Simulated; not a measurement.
**CHGe₂ (doublet): one geometry, many settings**

What do other methods and options give for CHGe₂ (doublet) at this geometry, and how long do they take?

Program: an electronic-structure code, Gaussian basis. Level of theory: the settings change from run to run. These are calculated values, not measurements.

19 further runs of the same task are left out: 10 that didn't finish, 9 set aside as unsound or not needed. Runs told in other sessions of the task aren't counted.

### Step 1. The system

The geometry is a PBE0/def2-TZVP stationary point (not a proven minimum). No spin-orbit coupling is included. The filled d shell of Ge may be among the frozen orbitals whatever the setting's name suggests.

4 atoms, charge 0, spin multiplicity 2.

Atoms are counted from 1 here; the program's logs count them from 0.

Bond lengths: C1–Ge2 1.859 Å, C1–Ge3 1.859 Å, Ge2–H4 1.805 Å, Ge3–H4 1.805 Å. Angles: Ge2–C1–Ge3 97.3°, C1–Ge2–H4 80.8°, C1–Ge3–H4 80.8°, Ge2–H4–Ge3 101.2°.

### Step 2. CISD/def2-SVP

Contents of in.yaml:

```yaml
crystal:
  periodic: [false, false, false]
  atoms:
    - {symbol: C, position_ang: [0.000000, 1.142498, 0.000000]}
    - {symbol: Ge, position_ang: [0.000000, -0.085908, 1.395128]}
    - {symbol: Ge, position_ang: [0.000000, -0.085908, -1.395128]}
    - {symbol: H, position_ang: [0.000000, -1.231762, 0.000000]}
basis:
  gaussian: {orbitals: def2-SVP}
magnetization: {spin_polarized: false, initial_magnetization: 1}
hamiltonian: {pseudopotentials: {relativity: none}}
correlation: {active_space: {ras: {orbitals: [6, 1, 47], electrons: 13, max_holes: 2, max_particles: 2}, fixed_orbitals: true}}
```

Run with:

```bash
dft run in.yaml --threads 1 --pin off --events-out ev --progress --plain --max-ram 2393MiB
```

Log:

```text
Functional definition: HF
  name "HF"
  cite "Fock, Z. Phys. 61, 126 (1930) doi:10.1007/BF01340294"
  parent pbe
  exchange = exact_x
  correlation = 0
827 factors; integrals over basis functions are off by at most 1.0e-3 eV
mean field evaluation 1: about -113972.4963 eV, gradient 2.1e1 eV
mean field evaluation 2: about -113972.5126 eV, gradient 2.1e1 eV
mean field evaluation 4: about -113974.5296 eV, gradient 3.2e0 eV
mean field evaluation 8: about -113974.6591 eV, gradient 3.2e-1 eV
mean field evaluation 16: about -113967.7894 eV, gradient 2.6e1 eV
mean field evaluation 32: about -113970.6570 eV, gradient 3.2e-6 eV
mean field evaluation 64: about -113970.7231 eV, gradient 6.3e-1 eV
mean field evaluation 96: about -113972.4465 eV, gradient 1.3e-1 eV
mean field -113974.66025903 eV, -4188.4915097198 hartree, gradient 2.8e-6 eV, S^2 0.750000; 10 other end points of the search recorded, 0 dependent functions left out
reference -113974.66025903 eV, -4188.4915097198 hartree; 36, 35 occupied and 47, 48 virtual orbitals, 827 factors
state -113981.91917435 eV, -4188.7582699375 hartree
Total energy: -113981.91917435 eV, -4188.7582699375 hartree
```

Wall time 16 s (1 thread of Intel Xeon Platinum 8488C, shared host).

From the report: 54,030 determinants.

### Step 3. HF (UHF)/STO-3G

Contents of in.yaml:

```yaml
crystal:
  periodic: [false, false, false]
  atoms:
    - {symbol: C, position_ang: [0.000000, 1.142498, 0.000000]}
    - {symbol: Ge, position_ang: [0.000000, -0.085908, 1.395128]}
    - {symbol: Ge, position_ang: [0.000000, -0.085908, -1.395128]}
    - {symbol: H, position_ang: [0.000000, -1.231762, 0.000000]}
basis:
  gaussian: {orbitals: STO-3G}
magnetization: {spin_polarized: true, initial_magnetization: 1}
hamiltonian: {xc: hf}
accuracy: high
output: {orbitals: {seedname: orbitals}}
```

Same command.

Log:

```text
Functional definition: HF
  name "HF"
  cite "Fock, Z. Phys. 61, 126 (1930) doi:10.1007/BF01340294"
  parent pbe
  exchange = exact_x
  correlation = 0
618 factors; integrals over basis functions are off by at most 3.6e-9 eV
mean field evaluation 1: about -112688.9432 eV, gradient 9.7e0 eV
mean field evaluation 2: about -112688.9996 eV, gradient 9.7e0 eV
mean field evaluation 4: about -112690.2410 eV, gradient 2.4e0 eV
mean field evaluation 8: about -112690.5775 eV, gradient 3.4e-1 eV
mean field evaluation 16: about -112690.5816 eV, gradient 4.6e-7 eV
mean field evaluation 32: about -112687.7707 eV, gradient 7.8e0 eV
mean field evaluation 64: about -112687.6386 eV, gradient 1.1e0 eV
mean field -112690.58161220 eV, -4141.3024898286 hartree, gradient 2.8e-8 eV, S^2 1.071180; 0 other end points of the search recorded, 0 dependent functions left out
reference -112690.58161220 eV, -4141.3024898286 hartree; 36, 35 occupied and 6, 7 virtual orbitals, 618 factors
Total energy: -112690.58161220 eV, -4141.3024898286 hartree
```

Run time: 1.1 s. Hardware: 1 thread of Intel Xeon Platinum 8488C, shared host.

From the report: ⟨S²⟩ of the determinant 1.071 (pure doublet: 0.75).

### Step 4. MP2 on ROHF/cc-pVDZ

in.yaml, as its differences from that of step 3:

```diff
@@ -8,6 +8,5 @@
 basis:
-  gaussian: {orbitals: STO-3G}
-magnetization: {spin_polarized: true, initial_magnetization: 1}
-hamiltonian: {xc: hf}
-accuracy: high
-output: {orbitals: {seedname: orbitals}}
+  gaussian: {orbitals: cc-pVDZ}
+magnetization: {spin_polarized: false, initial_magnetization: 1}
+correlation: {method: mp2, electrons: outside_noble_gas}
+scf: {lower_state_search: full}
```

Launched as before.

Log (excerpt; [...] marks lines left out):

```text
Functional definition: HF
  name "HF"
  cite "Fock, Z. Phys. 61, 126 (1930) doi:10.1007/BF01340294"
  parent pbe
[...]
835 factors; integrals over basis functions are off by at most 1.2e-3 eV
[...]
mean field -113988.23188730 eV, -4188.9902578595 hartree, gradient 1.8e-6 eV, S^2 0.750000; 16 other end points of the search recorded, 0 dependent functions left out
[...]
29 core orbitals not correlated: weight in the atoms' cores, before any rotation towards them, 0.998 or more for the frozen orbitals, at most 0.002 for the correlated occupied ones
reference -113988.23188730 eV, -4188.9902578595 hartree; 7, 6 occupied and 37, 38 virtual orbitals, 835 factors
second order -7.32580329 eV of doubles, -0.06940137 eV of singles
Total energy: -113995.62709196 eV, -4189.2620266182 hartree
```

Wall time 17 s (1 thread of Intel Xeon Platinum 8488C, shared host).

### Step 5. HF (UHF)/cc-pVDZ

in.yaml, as its differences from that of step 4:

```diff
@@ -9,4 +9,5 @@
   gaussian: {orbitals: cc-pVDZ}
-magnetization: {spin_polarized: false, initial_magnetization: 1}
-correlation: {method: mp2, electrons: outside_noble_gas}
-scf: {lower_state_search: full}
+magnetization: {spin_polarized: true, initial_magnetization: 1}
+hamiltonian: {xc: hf}
+scf: {lower_state_search: off}
+output: {orbitals: {seedname: orbitals}}
```

Launched as before.

Log:

```text
Functional definition: HF
  name "HF"
  cite "Fock, Z. Phys. 61, 126 (1930) doi:10.1007/BF01340294"
  parent pbe
  exchange = exact_x
  correlation = 0
these checks for a lower state are left out or cut short: stability, starts, cluster_reference, orbital_swaps, neighbouring_geometries, increment
835 factors; integrals over basis functions are off by at most 1.2e-3 eV
mean field evaluation 1: about -113986.2152 eV, gradient 1.6e1 eV
mean field evaluation 2: about -113986.2231 eV, gradient 1.6e1 eV
mean field evaluation 4: about -113988.2203 eV, gradient 2.7e0 eV
mean field evaluation 8: about -113988.4081 eV, gradient 3.1e-1 eV
mean field -113988.42285638 eV, -4188.9972758440 hartree, gradient 8.5e-6 eV, S^2 0.890852; 0 other end points of the search recorded, 0 dependent functions left out
reference -113988.42285638 eV, -4188.9972758440 hartree; 36, 35 occupied and 37, 38 virtual orbitals, 835 factors
Total energy: -113988.42285638 eV, -4188.9972758440 hartree
Checks for a lower state left out: stability, starts, cluster_reference, orbital_swaps, neighbouring_geometries, increment
```

Run time: 1.6 s. Hardware: 1 thread of Intel Xeon Platinum 8488C, shared host.

From the report: ⟨S²⟩ of the determinant 0.891 (pure doublet: 0.75).

### Step 6. MP2 on UHF/6-31G

in.yaml, as its differences from that of step 5:

```diff
@@ -8,6 +8,6 @@
 basis:
-  gaussian: {orbitals: cc-pVDZ}
+  gaussian: {orbitals: 6-31G}
 magnetization: {spin_polarized: true, initial_magnetization: 1}
-hamiltonian: {xc: hf}
-scf: {lower_state_search: off}
-output: {orbitals: {seedname: orbitals}}
+hamiltonian: {pseudopotentials: {relativity: none}}
+correlation: {method: mp2, electrons: outside_noble_gas}
+output: {forces: true}
```

Launched as before.

Log (excerpt; [...] marks lines left out):

```text
Functional definition: HF
  name "HF"
  cite "Fock, Z. Phys. 61, 126 (1930) doi:10.1007/BF01340294"
  parent pbe
[...]
659 factors; integrals over basis functions are off by at most 4.6e-4 eV
[...]
mean field -113970.97764035 eV, -4188.3561759795 hartree, gradient 2.1e-6 eV, S^2 0.957814; 5 other end points of the search recorded, 0 dependent functions left out
29 core orbitals not correlated: weight in the atoms' cores, before any rotation towards them, 0.994 or more for the frozen orbitals, at most 0.004 for the correlated occupied ones
reference -113970.97764035 eV, -4188.3561759795 hartree; 7, 6 occupied and 33, 34 virtual orbitals, 659 factors
second order -4.52254274 eV of doubles, -0.00000000 eV of singles
[...]
Total energy: -113975.50018308 eV, -4188.5223763596 hartree
Atom 0 at     0.000000     1.142498     0.000000 Å, force     0.000000     0.365325     0.000000 eV/Å
Atom 1 at     0.000000    -0.085908     1.395128 Å, force    -0.000000    -0.040833     1.374279 eV/Å
Atom 2 at     0.000000    -0.085908    -1.395128 Å, force    -0.000000    -0.040833    -1.374279 eV/Å
Atom 3 at     0.000000    -1.231762     0.000000 Å, force     0.000000    -0.283658    -0.000000 eV/Å
Dipole moment:     0.000000    -0.104074    -0.000000 e Å
```

Run time: 4.5 s. Hardware: 1 thread of Intel Xeon Platinum 8488C, shared host.

From the report: ⟨S²⟩ of the determinant 0.958 (pure doublet: 0.75).

### Step 7. NEVPT2(3,6)/6-31G

Contents of in.yaml:

```yaml
crystal:
  periodic: [false, false, false]
  atoms:
    - {symbol: C, position_ang: [0.000000, 1.142498, 0.000000]}
    - {symbol: Ge, position_ang: [0.000000, -0.085908, 1.395128]}
    - {symbol: Ge, position_ang: [0.000000, -0.085908, -1.395128]}
    - {symbol: H, position_ang: [0.000000, -1.231762, 0.000000]}
basis:
  gaussian: {orbitals: 6-31G}
magnetization: {spin_polarized: false, initial_magnetization: 1}
hamiltonian: {pseudopotentials: {relativity: scalar}}
correlation: {method: sc_nevpt2, electrons: outside_noble_gas, active_space: {window: {electrons: 3, orbitals: 6}}}
accuracy: high
```

The command is unchanged.

Log (excerpt; [...] marks lines left out):

```text
Functional definition: HF
  name "HF"
  cite "Fock, Z. Phys. 61, 126 (1930) doi:10.1007/BF01340294"
  parent pbe
[...]
1246 factors; integrals over basis functions are off by at most 4.6e-9 eV
[...]
mean field -114916.78260716 eV, -4223.1138674202 hartree, gradient 3.2e-8 eV, S^2 0.750000; 7 other end points of the search recorded, 0 dependent functions left out
reference -114916.78260716 eV, -4223.1138674202 hartree; 36, 35 occupied and 33, 34 virtual orbitals, 1246 factors
state -114917.66168420 eV, -4223.1461729057 hartree
state -114917.66168420 eV, -4223.1461729057 hartree; corrected -114921.69765269 eV, -4223.2944920121 hartree
state -114917.32083380 eV, -4223.1336468846 hartree
state -114917.32083380 eV, -4223.1336468846 hartree; corrected -114921.70779966 eV, -4223.2948649061 hartree
state -114917.32083380 eV, -4223.1336468846 hartree; corrected -114921.70779966 eV, -4223.2948649061 hartree
the orbitals are reached from a further start. From the first start the search ends at -114917.66159782 eV, -4223.1461697311 hartree
WARN: the results are in doubt because another end's mean lies 0.341 eV lower, and its corrected mean 0.010 eV higher
Total energy: -114921.70779966 eV, -4223.2948649061 hartree
Relativity: scalar
In doubt: another end's mean lies 0.341 eV lower, and its corrected mean 0.010 eV higher
```

Run time: 47 s. Hardware: 1 thread of Intel Xeon Platinum 8488C, shared host.

From the report: 44 determinants; active occupations 1.97, 1.00, 0.02, 0.01, 0.00, 0.00. Mind the lines of doubt at the end of the log.

### Step 8. The runs in one table

Where basis and cores are those of an earlier UCCSDT(Q)/cc-pVDZ run (-113997.0268 eV), and the records show the same count of frozen orbitals and kind of state, the miss against it is given; a blank cell means that this couldn't be shown. † marks a result that the program doubts.

```
                               level         correlated  functions   energy (eV)  from UCCSDT(Q) (meV)   time
                       CISD/def2-SVP  outside noble gas         83  -113981.9192                         16 s
                     HF (UHF)/STO-3G                            42  -112690.5816                        1.1 s
                 MP2 on ROHF/cc-pVDZ  outside noble gas         73  -113995.6271                1399.7   17 s
                    HF (UHF)/cc-pVDZ                            73  -113988.4229                8604.0  1.6 s
                    MP2 on UHF/6-31G  outside noble gas         69  -113975.5002                        4.5 s
NEVPT2(3,6)/6-31G (relativity set) †  outside noble gas         69  -114921.7078                         47 s
```

### Step 9. What came out

| quantity | value |
| --- | --- |
| runs | 6 |
| quickest | HF (UHF)/STO-3G, 1.1 s |
| slowest | NEVPT2(3,6)/6-31G (relativity set) †, 47 s |

In words: Total energies in different bases, with other cores or another treatment of relativity can't be set against each other. «valence» and «outside noble gas» are the program's key words; the logs give how many orbitals each freezes, and for Ga to Kr the 3d shell needn't follow the word's plain sense. NEVPT2(3,6)/6-31G (relativity set) † took 41 times as long as HF (UHF)/STO-3G; the jobs differ in more than the method. Hartree-Fock, CASSCF and CASCI lack dynamic correlation by design.
